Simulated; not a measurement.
# PIr2: stress in a strained cell, part 2 of 2

PIr2 is deformed so: zz strain of +2 %. What stress and forces result, by LAPW, PAW and all-electron datasets made for the crystal?

DFT LDA; a database cell (COD). «Crystal datasets» are all-electron PAW datasets made for this crystal.

### Step 5. Datasets made for this crystal

Input file input.yaml:

```yaml
crystal:
  lattice:
    - [0.0, 2.7675, 2.82285]
    - [2.7675, 0.0, 2.82285]
    - [2.7675, 2.7675, 0.0]
  atoms:
    - { symbol: P, position: [0.0, 0.0, 0.0] }
    - { symbol: Ir, position: [0.25, 0.25, 0.25] }
    - { symbol: Ir, position: [0.75, 0.75, 0.75] }
kpoints:
  mp_grid: { grid: [11, 11, 11] }
scf:
  occupations: { method: fermi_dirac, width: 0.05 }
hamiltonian:
  xc: lda
  pseudopotentials: { kind: all_electron, datasets: crystal }
output:
  forces: true
  stress: true
  eigenvalues: true
  efg: { contact_densities: true }
```

Started as:

```
$ dft run input.yaml --threads 1 --pin off --max-ram 4096MiB --backend cpu --events-out ev --progress --plain --runs-dir out
```

What it wrote:

```text
hamiltonian.pseudopotentials.datasets: crystal makes datasets for this crystal and solves the spheres of its atoms anew in each pass: cutoff 260.0 eV, the density's 1300.0 eV; for an error of 0.50 meV an atom under PBE, 1.5 meV for the cell; an energy difference from a run of another recipe may be off by several times the error for the cell, under r2SCAN by more, where some 0.1 meV an atom stays at smaller errors; P in spheres of 1.032 Å, 5 of its electrons in bands, 8 on its site; Ir in spheres of 1.376 Å, 17 of its electrons in bands; only band paths and densities of states list, in semicore columns, the levels of the semicore shells that are solved separately: 2s of P, 2p of P
band count auto-derived: 25 (N_el = 39.0; filled up to band 20; 24 by the electrons, moments and atoms)
Ir: output.efg is read without spin–orbit coupling, which moves field gradients at and beside such atoms by some per cent and up to a factor of two; PAW files take it under magnetization.noncollinear and magnetization.spin_orbit
Engine: dft
Pseudopotentials: kind: all_electron
Pseudopotential: P, paw, valence charge 13, recommended cutoff 260 eV (normal), Koelling and Harmon's equation, gaussian nucleus
Pseudopotential: Ir, paw, valence charge 17, recommended cutoff 260 eV (normal), Koelling and Harmon's equation, gaussian nucleus
Functional definition: SPW92
  exchange = slater_x
  correlation = pw_c
Crystal: 3 atoms, lattice volume = 43.241 Å³
Basis set: ecut = 260 eV, 411 PW (Γ)
Bands: 25, of which v1, the nominal top of the filled ones, is band 20 counted from 1 (19 counted from 0)
Symmetry: 16 space group operations
Space group: I4/mmm (ITA 139), of the structure as read, at distance tolerance 3.5e-5 Å
k-points: 126 of 1331
Non-local potential: P, projectors of the file, l = 0: 1, l = 1: 1
Non-local potential: Ir, projectors of the file, l = 0: 2, l = 1: 2, l = 2: 2
PAW form: soft (Blöchl's): semilocal exchange-correlation on the pseudo side does not see the compensation charge
PAW one-centre angular grid: P, 110 points (default); XC on its mesh's 1897 points in the sphere
PAW one-centre angular grid: Ir, 590 points (default); XC on its mesh's 1817 points in the sphere
Initial density: superposition of atomic densities (neutral atoms: chi_scale 0, normalization atom)
Initial wavefunctions: pseudopotential atomic-orbital guess
Functional: x = slater, c = lda
iter 1 solved again at ethr=1.01e-2 eV; its pass at ethr=1.00e-1 eV (dr2=3.96e0 eV) is discarded
SCF iter   1: F=—  HF=-978790.435713 eV  |F-HF|=—  |Δ(HF+E_count)|=         —  Δρ=1.08e-1  dr2=5.56e0  ethr=1.01e-2  ⟨swp⟩=3.1  Hψ=15974  notcnv=0
preconditioner: auto → Kerker (q_TF=auto, 2.682 Å⁻¹)  [metal: Δε(μ)=0.006 eV  Ē_g=9.106 eV  σ=0.050 eV  W_gap=0.03  n_scr=14 (ndim 8)  ℏωp=27.1 eV  f_vac=0.000  D(μ)=1.75/eV (n_scr^D=14)]
SCF iter   2: F=—  HF=-978789.415887 eV  |F-HF|=—  |Δ(HF+E_count)|=    1.02e0  Δρ=5.39e-2  dr2=1.32e0  ethr=1.01e-2  ⟨swp⟩=2.0  Hψ=6304  notcnv=0
iter 3 solved again at ethr=1.69e-4 eV; its pass at ethr=3.38e-3 eV (dr2=6.60e-2 eV) is discarded
SCF iter   3: F=—  HF=-978788.993183 eV  |F-HF|=—  |Δ(HF+E_count)|=   4.23e-1  Δρ=1.36e-2  dr2=7.62e-2  ethr=1.69e-4  ⟨swp⟩=2.3  Hψ=14902  notcnv=0  defer=5
eigensolver tolerance schedule calibrated: the retry pair's looser diagonalisation under-reported the residual by θ = 0.13 (0.10/decade); ethr = c·dr2/N_el runs at the constant in force after the calibration composes with the one it found (an armed cap, an earlier calibration), c = 9.4e-2
SCF iter   4: F=—  HF=-978789.098803 eV  |F-HF|=—  |Δ(HF+E_count)|=   1.06e-1  Δρ=9.52e-3  dr2=4.34e-2  ethr=1.69e-4  ⟨swp⟩=3.1  Hψ=7022  notcnv=0
SCF iter   5: F=—  HF=-978789.092179 eV  |F-HF|=—  |Δ(HF+E_count)|=   6.62e-3  Δρ=2.65e-3  dr2=3.51e-3  ethr=1.05e-4  ⟨swp⟩=3.0  Hψ=7515  notcnv=0
SCF iter   6: F=—  HF=-978789.095194 eV  |F-HF|=—  |Δ(HF+E_count)|=   3.01e-3  Δρ=8.22e-4  dr2=3.64e-4  ethr=8.49e-6  ⟨swp⟩=2.0  Hψ=5635  notcnv=0  defer=1
SCF iter   7: F=—  HF=-978789.095180 eV  |F-HF|=—  |Δ(HF+E_count)|=   1.38e-5  Δρ=2.96e-4  dr2=5.31e-5  ethr=8.82e-7  ⟨swp⟩=2.2  Hψ=6794  notcnv=0  defer=2
SCF iter   8: F=—  HF=-978789.095174 eV  |F-HF|=—  |Δ(HF+E_count)|=   6.55e-6  Δρ=9.38e-5  dr2=5.93e-6  ethr=1.28e-7  ⟨swp⟩=2.2  Hψ=5670  notcnv=0  defer=2
SCF iter   9: F=—  HF=-978789.095173 eV  |F-HF|=—  |Δ(HF+E_count)|=   6.15e-7  Δρ=3.84e-5  dr2=8.61e-7  ethr=1.43e-8  ⟨swp⟩=3.0  Hψ=6568  notcnv=0
SCF iter  10: F=-978789.095173 eV  HF=-978789.095173 eV  |F-HF|=2.05e-8  |Δ(HF+E_count)|=   1.09e-7  Δρ=7.89e-6  dr2=3.55e-8  ethr=2.09e-9  ⟨swp⟩=3.0  Hψ=5993  notcnv=0
SCF 1 converged in 10 iterations: F = -978789.095174 eV  dr2 = 3.55e-8
  Residual-converged pass: ⟨swp⟩=3.6  Hψ=7607  notcnv=0  max |occ|·‖R‖ = 6.4e-6 eV (tolerance 6.5e-6 eV)  dr2=3.64e-8  dr2_onsite=1.14e-8  max |Δocc| = 6.5e-10
SCF converged after 10 iterations
Free energy (F): -978789.095174 eV
Harris-Foulkes:  -978789.095174 eV  (|F-HF|=2.05e-8)
Internal energy: -978789.089297 eV  (E = F + TS)
E sigma→0 (E₀):  -978789.092236 eV
Entropy (-TS):   -0.005877 eV (-1.959 meV/atom)
Past the cutoff: the bands carry plane waves up to 1.75 times it, of which those up to 1.5 times it add -0.000587 eV an atom, each by itself; the spheres take 0.000470 eV an atom off the energy for waves past 1.75 times it
By the cutoff:   a pressure is off by up to 0.011 GPa (1.2 times the spheres' own share and the shells' term, over an atom's volume, and 0.004 GPa: a bound that held against runs at twice the plane waves)
Past the cutoffs: a stress includes 0.0009 GPa for waves and charges beyond them, in addition to the slope of what the spheres take
In the spheres:  the bands' charges fall short by 6.7e-7 e at most (sound up to 1e-3), those of shells solved beside the bands by 9.2e-9 e (sound up to 5e-4)
Fermi energy:    24.449994 eV
--- Per-component energies (eV) ---
  The terms above E_closure are by the made datasets' own strengths, without shells solved beside the bands.
--- Forces (eV/Å), atoms counted from 1 ---
  atom   1  P     -0.00000000    -0.00000000     0.00000000
  atom   2  Ir    -0.00000000    -0.00000000     0.00000000
  atom   3  Ir     0.00000000    -0.00000000     0.00000000
  max |Σ_I F_I| component: 1.39e-17 eV/Å
--- Stress (GPa, compression-positive) ---
       -7.308252       0.000000       0.000000
        0.000000      -7.308252       0.000000
        0.000000       0.000000     -15.944318
  P = ⅓ Tr σ = -10.1869 GPa (-101.869 kbar)
  It holds what live shells' own plane waves past their cutoff add
--- PAW observables at the nuclei: V_zz in 10²¹ V/m², potentials from the cell's mean, atoms counted from 1 ---
  atom   1  P  V_zz =    +0.163424   η = 0.0000   by run symmetry: allowed
            electrostatic potential = -1504.892166 V   contact ρ = 15886.776562 e/Å³
  atom   2  Ir V_zz =    +5.191702   η = 0.0000   by run symmetry: allowed
            electrostatic potential = -15785.407998 V   contact ρ = 11117087.779270 e/Å³
  atom   3  Ir V_zz =    +5.191702   η = 0.0000   by run symmetry: allowed
            electrostatic potential = -15785.407998 V   contact ρ = 11117087.779270 e/Å³
--- Band table (eV; the first three rows and the last of 126) ---
  k-point 0: bands = ["-67.8165", "-67.7689", "-24.7980", "-24.7980", "-24.7747", "-24.5575", "-24.5084", "-24.5084", "10.1121", "16.9337", "17.0308", "17.0308", "18.5822", "18.6119", "23.8117", "23.8117", "23.9924", "24.6981", "25.8274", "26.0646", "28.4662", "28.8129"]
  k-point 1: bands = ["-67.8155", "-67.7699", "-24.7929", "-24.7924", "-24.7707", "-24.5624", "-24.5151", "-24.5145", "10.2157", "16.9320", "17.0520", "17.0993", "18.6744", "18.7014", "23.6080", "23.6779", "23.8283", "24.9620", "25.4315", "25.6220", "27.8963", "28.4960"]
  k-point 2: bands = ["-67.8127", "-67.7727", "-24.7778", "-24.7760", "-24.7590", "-24.5766", "-24.5345", "-24.5324", "10.5074", "16.8411", "17.2323", "17.2961", "18.9490", "18.9682", "23.0664", "23.2875", "23.3939", "24.5938", "24.7110", "25.6267", "26.2647", "28.5028"]
  k-point 125: bands = ["-67.8025", "-67.7825", "-24.8574", "-24.8252", "-24.8247", "-24.4951", "-24.4899", "-24.4895", "12.0707", "15.5970", "18.8386", "19.4248", "19.4582", "19.5711", "20.0430", "21.8656", "21.9066", "23.4935", "23.5256", "24.3015", "25.7480", "26.0213"]
```

It took 19 s on 1 thread of Intel Xeon 6975P-C (Granite Rapids), shared host; peak memory 0.85 GiB.

This run gives: pressure -10.19 GPa; no gap; Vzz P1 0.16 (η = 0.00), Ir2 5.19 (η = 0.00) (10²¹ V/m²).

### Step 6. Side by side

Stress (GPa, compression positive):

```tsv
method	xx	yy	zz	yz	xz	xy
LAPW	-7.31	-7.31	-15.94	0.00	0.00	0.00
PAW	-7.37	-7.37	-16.01	0.00	0.00	0.00
crystal datasets	-7.31	-7.31	-15.94	0.00	0.00	0.00
```

| method | pressure (GPa) | Vzz P1 (10²¹ V/m²) | Vzz Ir2 (10²¹ V/m²) | SCF cycles, by the record's count |
| --- | --- | --- | --- | --- |
| LAPW | -10.18 | – | – | 10 |
| PAW | -10.25 | 0.17 | 5.23 | 6 |
| crystal datasets | -10.19 | 0.16 | 5.19 | 10 |

### Step 7. Results

The summary covers parts 1 to 2.

| quantity | value |
| --- | --- |
| pressure | LAPW -10.18, PAW -10.25, crystal datasets -10.19 GPa |
| largest shear or deviatoric stress (LAPW) | 5.76 GPa |

What this shows: The largest part of the stress beyond the pressure is 5.76 GPa in size, in the zz component; the atoms are carried along and not relaxed. No run of the undeformed cell stands beside it, so pressure and stress hold what the given cell had before the change, as far as its symmetry allows. PAW: stress within 0.08 GPa of LAPW. Crystal datasets: stress within 0.01 GPa of LAPW. Spin-orbit coupling is left out, though the cell holds Ir; in elements this heavy it can shift bands and gaps by tenths of an eV.
